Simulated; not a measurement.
# GaP: energy landscapes

Aim: for GaP, get the zone-centre phonons and freeze in mode 4 at growing amplitude.

Computed with an electronic-structure code (DFT PBE, scalar-relativistic, plane waves, PAW, unless a step's input says otherwise).

1 further run of the same task is left out (set aside as unsound or not needed).

### 1 The starting structure

Symmetry: P6_3mc, No. 186, hexagonal system. The conventional cell has a = 3.881 Å, b = 3.881 Å, c = 6.394 Å, α = 90.00°, β = 90.00°, γ = 120.00°. Ga (site symmetry 3m) has 4 P at 2.38 to 2.39 Å as nearest neighbours. P (site symmetry 3m) is surrounded by 4 Ga at 2.38 to 2.39 Å.

As a file:

```
CELL_PARAMETERS angstrom
3.88110 0.00000 0.00000
-1.94055 3.36113 0.00000
0.00000 0.00000 6.39383
ATOMIC_POSITIONS crystal
Ga 0.66667 0.33333 0.49995
Ga 0.33333 0.66667 0.99995
P 0.66667 0.33333 0.87405
P 0.33333 0.66667 0.37405
```

It goes back to an entry of the Materials Project, which need not be the stable form.

It is the result of an earlier relaxation at this level (volume 20.85 Å³/atom; gap on the mesh: 1.29 eV).

### 2 The undisturbed cell

Input file input.yaml:

```yaml
crystal:
  lattice:
    - [3.8810974678, 0.0, 0.0]
    - [-1.9405487339, 3.3611290017, 0.0]
    - [0.0, 0.0, 6.3938253981]
  atoms:
    - { symbol: Ga, position: [0.6666666667, 0.3333333333, 0.4999503393] }
    - { symbol: Ga, position: [0.3333333333, 0.6666666667, 0.9999503393] }
    - { symbol: P, position: [0.6666666667, 0.3333333333, 0.8740496607] }
    - { symbol: P, position: [0.3333333333, 0.6666666667, 0.3740496607] }
basis:
  ecutwfc: 420
kpoints:
  mp_grid: { grid: [12, 12, 4] }
hamiltonian:
  xc: pbe
scf:
  occupations: { method: gaussian, width: 0.05 }
output:
  forces: true
  stress: true
  eigenvalues: true
```

Command:

```bash
> dft run input.yaml --threads 2 --pin off --max-ram 5120MiB --backend cpu --events-out ev --progress --plain --runs-dir out
```

The program printed (excerpt; [...] marks lines left out):

```text
Warning: RAYON_NUM_THREADS=2 ignored (pool sized by the plan → 2); use --threads N
[...]
Pseudopotentials: kind: paw
Pseudopotential: Ga, paw, valence charge 13, recommended cutoff 420 eV (normal), Ga.paw
Pseudopotential: P, paw, valence charge 5, recommended cutoff 420 eV (normal), P.paw
Functional definition: PBE
[...]
Crystal: 4 atoms, lattice volume = 83.407 Å³
Basis set: ecut = 420 eV, 1665 PW (Γ), exchange–correlation on 54×54×90 points (8 copies of the dense FFT grid, shifted against one another)
Bands: 22, of which v1, the nominal top of the filled ones, is band 18 counted from 1 (17 counted from 0)
Symmetry: 12 space group operations
Space group: P63mc (ITA 186), of the structure as read, at distance tolerance 4.4e-5 Å
k-points: 57 of 576 (time reversal used)
[...]
SCF iter   1: F=—  HF=-9079.085528 eV  |F-HF|=—  |Δ(HF+E_count)|=         —  Δρ=1.43e-3  dr2=2.61e-3  ethr=1.77e-3  ⟨swp⟩=6.1  Hψ=6292  notcnv=0
[...]
SCF iter   6: F=-9079.082477 eV  HF=-9079.082477 eV  |F-HF|=3.79e-8  |Δ(HF+E_count)|=   3.26e-6  Δρ=8.32e-6  dr2=9.71e-8  ethr=2.78e-10  ⟨swp⟩=5.7  Hψ=7454  notcnv=0
[...]
SCF converged after 6 iterations
Free energy (F): -9079.082477 eV
[...]
E sigma→0 (E₀):  -9079.082477 eV
Fermi energy:    7.450826 eV
[...]
--- Forces (eV/Å), atoms counted from 1 ---
  atom   1  Ga     0.00000000     0.00000000     0.00039389
  atom   2  Ga     0.00000000    -0.00000000     0.00039389
  atom   3  P      0.00000000     0.00000000    -0.00040331
  atom   4  P      0.00000000    -0.00000000    -0.00040331
[...]
--- Stress (GPa, compression-positive) ---
        0.036965       0.000000       0.000000
        0.000000       0.036965       0.000000
        0.000000       0.000000       0.043824
  P = ⅓ Tr σ = 0.0393 GPa (0.393 kbar)
--- Band table (eV; the first three rows and the last of 57) ---
  k-point 0: bands = ["-7.8471", "-7.7735", "-7.7696", "-7.7696", "-7.7565", "-7.7565", "-7.6918", "-7.6918", "-7.6735", "-7.6735", "-5.5682", "-3.6092", "0.2365", "5.6129", "5.6129", "6.6407", "6.8068", "6.8068", "8.0936", "8.4084", "10.4725", "10.4725"]
[...]
```

Run time: 17 s. Hardware: 2 threads of Intel Xeon at 2.50GHz (Skylake/Cascade Lake), shared host; peak memory 0.39 GiB.

Reference values: F = -9079.0825 eV; pressure 0.04 GPa; largest force 0.000 eV/Å; gap on the mesh 1.29 eV.

### 3 Harmonic modes of this cell

input.yaml, as its differences from that of step 2:

```diff
@@ -19,4 +19,8 @@
 output:
-  forces: true
-  stress: true
   eigenvalues: true
+phonons:
+  method: fd
+  supercell: [1, 1, 1]
+  amplitude: 0.02
+  eigenvectors: true
+  dielectric: false
```

Command:

```bash
> dft run input.yaml --threads 2 --pin off --max-ram 5120MiB --backend cpu --events-out ev --progress --plain --runs-dir out
```

The program printed (excerpt; [...] marks lines left out):

```text
Warning: RAYON_NUM_THREADS=2 ignored (pool sized by the plan → 2); use --threads N
[...]
[... 4 set-up lines as earlier in the session ...]
[...]
Crystal: 4 atoms, lattice volume = 83.407 Å³
Basis set: ecut = 420 eV, 1665 PW (Γ), exchange–correlation on 54×54×90 points (8 copies of the dense FFT grid, shifted against one another)
Bands: 22, of which v1, the nominal top of the filled ones, is band 18 counted from 1 (17 counted from 0)
[... 1 set-up line as earlier in the session ...]
k-points: 57 of 576 (time reversal used)
[...]
SCF iter   1: F=—  HF=-9079.085528 eV  |F-HF|=—  |Δ(HF+E_count)|=         —  Δρ=1.43e-3  dr2=2.61e-3  ethr=1.77e-3  ⟨swp⟩=6.1  Hψ=6292  notcnv=0
[...]
Symmetry: 2 space group operations
[...]
  atom   1  Ga     0.00000000     0.00000000     0.00039836
  atom   2  Ga     0.00000000    -0.00000000     0.00039836
  atom   3  P     -0.00000000     0.00000000    -0.00039819
  atom   4  P      0.00000000    -0.00000000    -0.00039819
[...]
--- Band table (eV; the first three rows and the last of 57) ---
[... band rows left out ...]
[...]
--- Phonons: 4 displaced members + reference (amplitude 0.02 Å, Σ member SCF iterations 28) ---
  symmetry images taken by strict's conditions (phonons.symmetry_images: auto; settled by no image being taken that strict refuses)
  ASR residual: 3.222e-3 → 0.000e0 eV/Å²; symmetrization residual: 3.333e-3 eV/Å²
  largest component of a force at the reference: 4.0e-4 eV/Å
  ASR residual per site (eV/Å²): 3.22e-3 3.22e-3 3.22e-3 3.22e-3
  Γ frequencies (cm⁻¹): 0.00 0.00 0.00 77.12 77.12 223.54 336.02 336.02 342.03 345.77 345.77 354.76
  density of states and harmonic sums: on the 18×18×10 q-mesh, interpolated from the force constants of a 1×1×1 supercell (no non-analytic term)
  largest difference from the sums on the solved wave vectors: F 3.65e-1 eV, S 6.23e-4 and C_V 2.58e-4 eV/K
[...]
```

Run time: 2.4 min. Hardware: 2 threads of Intel Xeon at 2.50GHz (Skylake/Cascade Lake), shared host; peak memory 0.58 GiB.

The modes, lowest first (cm⁻¹, without the LO–TO term): 1: 0, 2: 0, 3: 0, 4: 77, 5: 77, 6: 224, 7: 336, 8: 336, 9: 342, 10: 346, 11: 346, 12: 355. Three modes near zero are the rigid translations.

### 4 Setting up freezing in a mode

Mode 4 of the phonon run on this cell, counted from the lowest, is frozen in: each atom moves by x times its row below, so x is the largest displacement.

```
atom      ux      uy     uz
 Ga1   0.707   0.707  0.000
 Ga2  -0.707  -0.707  0.000
  P3  -0.632  -0.632  0.000
  P4   0.632   0.632  0.000
```

### 5 x = -0.300 Å

Input file input.yaml:

```yaml
crystal:
  lattice:
    - [3.8810974678, 0.0, 0.0]
    - [-1.9405487339, 3.3611290017, 0.0]
    - [0.0, 0.0, 6.3938253981]
  atoms:
    - { symbol: Ga, position: [0.5804522584, 0.2702200062, 0.4999503393] }
    - { symbol: Ga, position: [0.4195477416, 0.7297799938, 0.9999503393] }
    - { symbol: P, position: [0.7437647136, 0.3897730208, 0.8740496607] }
    - { symbol: P, position: [0.2562352864, 0.6102269792, 0.3740496607] }
basis:
  ecutwfc: 420
kpoints:
  mp_grid: { grid: [12, 12, 4] }
hamiltonian:
  xc: pbe
scf:
  occupations: { method: gaussian, width: 0.05 }
output:
  forces: true
  stress: true
  eigenvalues: true
```

Command:

```bash
> dft run input.yaml --threads 2 --pin off --max-ram 5120MiB --backend cpu --events-out ev --progress --plain --runs-dir out
```

The program printed (excerpt; [...] marks lines left out):

```text
Warning: RAYON_NUM_THREADS=2 ignored (pool sized by the plan → 2); use --threads N
[...]
[... 4 set-up lines as earlier in the session ...]
[...]
Crystal: 4 atoms, lattice volume = 83.407 Å³
Basis set: ecut = 420 eV, 1665 PW (Γ), exchange–correlation on 54×54×90 points (8 copies of the dense FFT grid, shifted against one another)
Bands: 22, of which v1, the nominal top of the filled ones, is band 18 counted from 1 (17 counted from 0)
[... 1 set-up line as earlier in the session ...]
Space group: P21 (ITA 4), of the structure as read, at distance tolerance 4.4e-5 Å
k-points: 222 of 576 (time reversal used)
[...]
SCF iter   1: F=—  HF=-9078.890923 eV  |F-HF|=—  |Δ(HF+E_count)|=         —  Δρ=1.31e-3  dr2=1.96e-3  ethr=1.77e-3  ⟨swp⟩=6.2  Hψ=24648  notcnv=0
[...]
SCF iter   6: F=-9078.888020 eV  HF=-9078.888020 eV  |F-HF|=8.48e-8  |Δ(HF+E_count)|=   1.50e-6  Δρ=1.02e-5  dr2=7.02e-8  ethr=2.78e-10  ⟨swp⟩=5.4  Hψ=26471  notcnv=0
[...]
SCF converged after 6 iterations
Free energy (F): -9078.888020 eV
[...]
E sigma→0 (E₀):  -9078.888020 eV
Fermi energy:    7.482936 eV
[...]
--- Forces (eV/Å), atoms counted from 1 ---
  atom   1  Ga     0.28153845     0.35164214     0.26043024
  atom   2  Ga    -0.28153845    -0.35164214     0.26043024
  atom   3  P     -0.19424960    -0.17644550    -0.26045471
  atom   4  P      0.19424960     0.17644550    -0.26045471
[...]
--- Stress (GPa, compression-positive) ---
        0.330555      -0.095412       0.000000
       -0.095412      -0.684775      -0.000000
        0.000000      -0.000000      -1.890709
  P = ⅓ Tr σ = -0.7483 GPa (-7.483 kbar)
--- Band table (eV; the first three rows and the last of 222) ---
[... band rows left out ...]
[...]
```

Wall time 40 s (2 threads of Intel Xeon at 2.50GHz (Skylake/Cascade Lake), shared host); peak memory 0.59 GiB.

### 6 Changed: eigensolver.kind davidson

input.yaml, as its differences from that of step 5:

```diff
@@ -18,5 +18,6 @@
   occupations: { method: gaussian, width: 0.05 }
+  eigensolver: { kind: davidson }
 output:
   forces: true
+  eigenvalues: true
   stress: true
-  eigenvalues: true
```

Command:

```bash
> dft run input.yaml --threads 2 --pin off --max-ram 5120MiB --backend cpu --events-out ev --progress --plain --runs-dir out
```

The program printed (excerpt; [...] marks lines left out):

```text
Warning: RAYON_NUM_THREADS=2 ignored (pool sized by the plan → 2); use --threads N
[...]
[... 4 set-up lines as earlier in the session ...]
[...]
Crystal: 4 atoms, lattice volume = 83.407 Å³
Basis set: ecut = 420 eV, 1665 PW (Γ), exchange–correlation on 54×54×90 points (8 copies of the dense FFT grid, shifted against one another)
Bands: 22, of which v1, the nominal top of the filled ones, is band 18 counted from 1 (17 counted from 0)
[... 2 set-up lines as earlier in the session ...]
k-points: 222 of 576 (time reversal used)
[...]
SCF iter   1: F=—  HF=-9078.887297 eV  |F-HF|=—  |Δ(HF+E_count)|=         —  Δρ=1.18e-3  dr2=1.66e-3  ethr=1.77e-3  ⟨swp⟩=7.6  Hψ=21523  notcnv=0
[...]
SCF iter   6: F=-9078.888020 eV  HF=-9078.888020 eV  |F-HF|=3.66e-8  |Δ(HF+E_count)|=   1.00e-6  Δρ=1.41e-5  dr2=9.07e-8  ethr=2.00e-9  ⟨swp⟩=3.1  Hψ=12948  notcnv=0  defer=1
[...]
SCF converged after 6 iterations
Free energy (F): -9078.888020 eV
[...]
E sigma→0 (E₀):  -9078.888020 eV
Fermi energy:    7.482938 eV
[...]
--- Forces (eV/Å), atoms counted from 1 ---
  atom   1  Ga     0.28154400     0.35164005     0.26046166
  atom   2  Ga    -0.28154400    -0.35164005     0.26046166
  atom   3  P     -0.19424396    -0.17644461    -0.26045204
  atom   4  P      0.19424396     0.17644461    -0.26045204
[...]
--- Stress (GPa, compression-positive) ---
        0.330753      -0.095456       0.000000
       -0.095456      -0.684539      -0.000000
        0.000000      -0.000000      -1.890619
  P = ⅓ Tr σ = -0.7481 GPa (-7.481 kbar)
--- Band table (eV; the first three rows and the last of 222) ---
[... band rows left out ...]
[...]
```

Run time: 44 s. Hardware: 2 threads of Intel Xeon at 2.50GHz (Skylake/Cascade Lake), shared host; peak memory 0.48 GiB.

```tsv
run	ending	energy change	pressure (GPa)	gap (eV)	force (eV/Å)	cycles	time
step 5	converged	0	-0.7	1.29	0.52	6	40 s
variant	converged	0.0 meV/atom	-0.7	1.29	0.52	6	44 s
```

Energy and cycle count are those of the reference, so the change (solver) left the result and the number of cycles as they were.

### 7 Point x = 0.225 Å

Input file input.yaml:

```yaml
crystal:
  lattice:
    - [3.8810974678, 0.0, 0.0]
    - [-1.9405487339, 3.3611290017, 0.0]
    - [0.0, 0.0, 6.3938253981]
  atoms:
    - { symbol: Ga, position: [0.7313274728, 0.3806683287, 0.4999503393] }
    - { symbol: Ga, position: [0.2686725272, 0.6193316713, 0.9999503393] }
    - { symbol: P, position: [0.6088431315, 0.2910035677, 0.8740496607] }
    - { symbol: P, position: [0.3911568685, 0.7089964323, 0.3740496607] }
basis:
  ecutwfc: 420
kpoints:
  mp_grid: { grid: [12, 12, 4] }
hamiltonian:
  xc: pbe
scf:
  occupations: { method: gaussian, width: 0.05 }
output:
  forces: true
  stress: true
  eigenvalues: true
```

Command:

```bash
> dft run input.yaml --threads 2 --pin off --max-ram 5120MiB --backend cpu --events-out ev --progress --plain --runs-dir out
```

The program printed (excerpt; [...] marks lines left out):

```text
[...]
SCF converged after 6 iterations
Free energy (F): -9078.968634 eV
[...]
E sigma→0 (E₀):  -9078.968634 eV
Fermi energy:    7.562514 eV
[...]
--- Forces (eV/Å), atoms counted from 1 ---
  atom   1  Ga    -0.29660227    -0.25572351     0.15401082
  atom   2  Ga     0.29660227     0.25572351     0.15401082
  atom   3  P      0.10898652     0.11721721    -0.15402898
  atom   4  P     -0.10898652    -0.11721721    -0.15402898
[...]
--- Stress (GPa, compression-positive) ---
       -0.474747      -0.710447       0.000000
       -0.710447       0.273890      -0.000000
        0.000000      -0.000000      -1.097959
  P = ⅓ Tr σ = -0.4329 GPa (-4.329 kbar)
--- Band table (eV; the first three rows and the last of 222) ---
  k-point 0: bands = ["-7.8368", "-7.7858", "-7.7734", "-7.7725", "-7.7659", "-7.7472", "-7.7038", "-7.6902", "-7.6885", "-7.6776", "-5.5366", "-3.6225", "0.3320", "5.6362", "5.6875", "6.5083", "6.7478", "6.9271", "8.1980", "8.3079", "10.2140", "10.7665"]
[...]
```

Wall time 40 s (2 threads of Intel Xeon at 2.50GHz (Skylake/Cascade Lake), shared host); peak memory 0.59 GiB.

### 8 Changing settings: mp_grid.grid [8, 8, 3], xc revpbe, ecutwfc left out

input.yaml, as its differences from that of step 7:

```diff
@@ -10,8 +10,6 @@
     - { symbol: P, position: [0.3911568685, 0.7089964323, 0.3740496607] }
-basis:
-  ecutwfc: 420
 kpoints:
-  mp_grid: { grid: [12, 12, 4] }
+  mp_grid: { grid: [8, 8, 3] }
 hamiltonian:
-  xc: pbe
+  xc: revpbe
 scf:
@@ -20,3 +18,3 @@
   forces: true
+  eigenvalues: true
   stress: true
-  eigenvalues: true
```

Command:

```bash
> dft run input.yaml --threads 2 --pin off --max-ram 5120MiB --backend cpu --events-out ev --progress --plain --runs-dir out
```

The program printed:

```text
Warning: RAYON_NUM_THREADS=2 ignored (pool sized by the plan → 2); use --threads N
Engine: dft, x86_64-unknown-linux-gnu
[... 3 set-up lines as earlier in the session ...]
Functional definition: revPBE
  parameter kappa = 1.245
  parameter beta = 0.06672455060314922
  exchange = pbe_x(kappa = kappa, mu = beta*pi^2/3)
  correlation = pbe_c(beta = beta)
Crystal: 4 atoms, lattice volume = 83.407 Å³
Basis set: ecut = 420 eV, 1665 PW (Γ), exchange–correlation on 54×54×90 points (8 copies of the dense FFT grid, shifted against one another)
Bands: 22, of which v1, the nominal top of the filled ones, is band 18 counted from 1 (17 counted from 0)
[... 2 set-up lines as earlier in the session ...]
k-points: 68 of 192 (time reversal used)
Non-local potential: Ga, projectors of the file, l = 0: 2, l = 1: 2, l = 2: 3, l = 3: 1
Non-local potential: P, projectors of the file, l = 0: 2, l = 1: 2, l = 2: 2
PAW form: soft (Blöchl's): semilocal exchange-correlation on the pseudo side does not see the compensation charge
PAW frozen core: Ga, regenerated for the run's functional, and the local potential with it (the file was generated under x = pbe(κ = 0.804, μ = 0.2195149727645171), c = pbe(β = 0.06672455060314922))
PAW frozen core: P, regenerated for the run's functional, and the local potential with it (the file was generated under x = pbe(κ = 0.804, μ = 0.2195149727645171), c = pbe(β = 0.06672455060314922))
PAW one-centre angular grid: Ga, 590 points (default); XC on 64 Gauss nodes
PAW one-centre angular grid: P, 110 points (default); XC on 64 Gauss nodes
Initial density: superposition of atomic densities (neutral atoms: chi_scale 0, normalization atom), corrected by the library's trained network
Initial wavefunctions: pseudopotential atomic-orbital guess
Functional: x = revpbe(κ = 1.245, μ = 0.2195149727645171), c = pbe(β = 0.06672455060314922)
SCF iter   1: F=—  HF=-9091.595745 eV  |F-HF|=—  |Δ(HF+E_count)|=         —  Δρ=2.60e-3  dr2=2.62e-3  ethr=1.77e-3  ⟨swp⟩=6.1  Hψ=7536  notcnv=0
preconditioner: auto → Resta (q_TF=auto, 2.372 Å⁻¹)  ε∞=4.1  [insulator: Δε(μ)=1.313 eV  Ē_g=13.801 eV  σ=0.050 eV  W_gap=1.00  n_scr=22 (ndim 8)  ℏωp=24.4 eV  f_vac=0.021  D(μ)=0.00/eV (n_scr^D=0)  ε∞_Penn≈4.1]
SCF iter   2: F=—  HF=-9091.592698 eV  |F-HF|=—  |Δ(HF+E_count)|=   3.05e-3  Δρ=9.37e-4  dr2=7.03e-4  ethr=7.28e-6  ⟨swp⟩=2.4  Hψ=3384  notcnv=0
SCF iter   3: F=—  HF=-9091.592452 eV  |F-HF|=—  |Δ(HF+E_count)|=   2.46e-4  Δρ=5.98e-4  dr2=2.44e-4  ethr=1.95e-6  ⟨swp⟩=2.0  Hψ=2188  notcnv=0
SCF iter   4: F=—  HF=-9091.592521 eV  |F-HF|=—  |Δ(HF+E_count)|=   6.87e-5  Δρ=1.50e-4  dr2=1.17e-5  ethr=6.77e-7  ⟨swp⟩=3.0  Hψ=2741  notcnv=0
SCF iter   5: F=—  HF=-9091.592522 eV  |F-HF|=—  |Δ(HF+E_count)|=   4.51e-7  Δρ=3.89e-5  dr2=1.32e-6  ethr=3.25e-8  ⟨swp⟩=2.0  Hψ=2696  notcnv=0
SCF iter   6: F=-9091.592525 eV  HF=-9091.592524 eV  |F-HF|=1.03e-7  |Δ(HF+E_count)|=   2.92e-6  Δρ=8.60e-6  dr2=7.78e-8  ethr=2.78e-10  ⟨swp⟩=5.9  Hψ=8072  notcnv=0
SCF 1 converged in 6 iterations: F = -9091.592525 eV  dr2 = 7.78e-8
SCF converged after 6 iterations
Free energy (F): -9091.592525 eV
Harris-Foulkes:  -9091.592524 eV  (|F-HF|=1.03e-7)
Internal energy: -9091.592525 eV  (E = F + TS)
E sigma→0 (E₀):  -9091.592525 eV
Fermi energy:    7.660509 eV
--- Per-component energies (eV) ---
  E_band       = -123.899415
  E_kinetic    = 370.212497
  E_local      = -4437.298917  (includes V_loc(G=0)·N_el)
  E_nonlocal   = 916.588806
  E_hartree    = 2049.868839
  E_xc         = -260.548143
  E_vxc        = -236.131942  (∫ρ·V_xc dr)
  E_paw        = -5129.686790  (= ΣΔE_a)
  E_vpaw       = -836.993228  (= ΣTr[D̂ρ^β])
  E_aug_tail   = -0.000206  (compensation charges beyond the density's cutoff)
  E_ewald      = -2600.503010
  E_core_change = -0.225600  (= ΣΔE_core)
  E_smearing   = -0.000000  (= −TS)
  E_closure    = -0.000000  (closes the sum)
  Σ components = -9091.592525   (vs F -9091.592525, Δ=0.00e0)
--- Forces (eV/Å), atoms counted from 1 ---
  atom   1  Ga    -0.29952264    -0.25712557     0.16081785
  atom   2  Ga     0.29952264     0.25712557     0.16081785
  atom   3  P      0.10350327     0.11288883    -0.16085925
  atom   4  P     -0.10350327    -0.11288883    -0.16085925
  max |Σ_I F_I| component: 8.28e-5 eV/Å
--- Stress (GPa, compression-positive) ---
        0.991354      -0.711106       0.000000
       -0.711106       1.742610      -0.000000
        0.000000      -0.000000       0.341781
  P = ⅓ Tr σ = 1.0252 GPa (10.252 kbar)
--- Band table (eV; the first three rows and the last of 68) ---
  k-point 0: bands = ["-7.7496", "-7.6985", "-7.6858", "-7.6854", "-7.6790", "-7.6595", "-7.6168", "-7.6025", "-7.6009", "-7.5905", "-5.4446", "-3.5353", "0.4359", "5.7126", "5.7627", "6.5830", "6.8220", "7.0006", "8.3358", "8.4714", "10.3153", "10.8681"]
  k-point 1: bands = ["-7.7376", "-7.7118", "-7.6854", "-7.6822", "-7.6791", "-7.6666", "-7.6096", "-7.6010", "-7.6003", "-7.5960", "-5.1114", "-4.2277", "1.7655", "4.4506", "5.9232", "6.0098", "6.3585", "6.6100", "8.6150", "9.3278", "10.7896", "11.1030"]
  k-point 2: bands = ["-7.7568", "-7.7016", "-7.6895", "-7.6810", "-7.6730", "-7.6549", "-7.6164", "-7.6066", "-7.6000", "-7.5898", "-5.2698", "-3.3975", "0.5312", "4.5876", "5.3422", "5.6947", "6.4734", "6.6509", "9.0476", "9.4029", "10.4152", "11.0741"]
  k-point 67: bands = ["-7.7790", "-7.7742", "-7.6673", "-7.6604", "-7.6446", "-7.6419", "-7.6124", "-7.6057", "-7.5922", "-7.5877", "-3.3168", "-2.8865", "0.2282", "0.6991", "4.0150", "4.4981", "5.2173", "5.3054", "8.3822", "8.6466", "10.3944", "10.5531"]
```

It took 8.8 s on 2 threads of Intel Xeon at 2.50GHz (Skylake/Cascade Lake), shared host; peak memory 0.4 GiB.

```tsv
run	ending	energy change	pressure (GPa)	gap (eV)	force (eV/Å)	cycles	time
step 7	converged	-	-0.4	1.27	0.42	6	40 s
variant	converged	not comparable	1.0	1.32	0.43	6	8.8 s
```

Total energies don't compare across a change of functional; the pressure goes from -0.4 to 1.0 GPa and the gap on the mesh goes from 1.27 to 1.32 eV. The k-point mesh changed too. Cost: 8.8 s against 40 s.

(Part 1 of 2 ends here.)
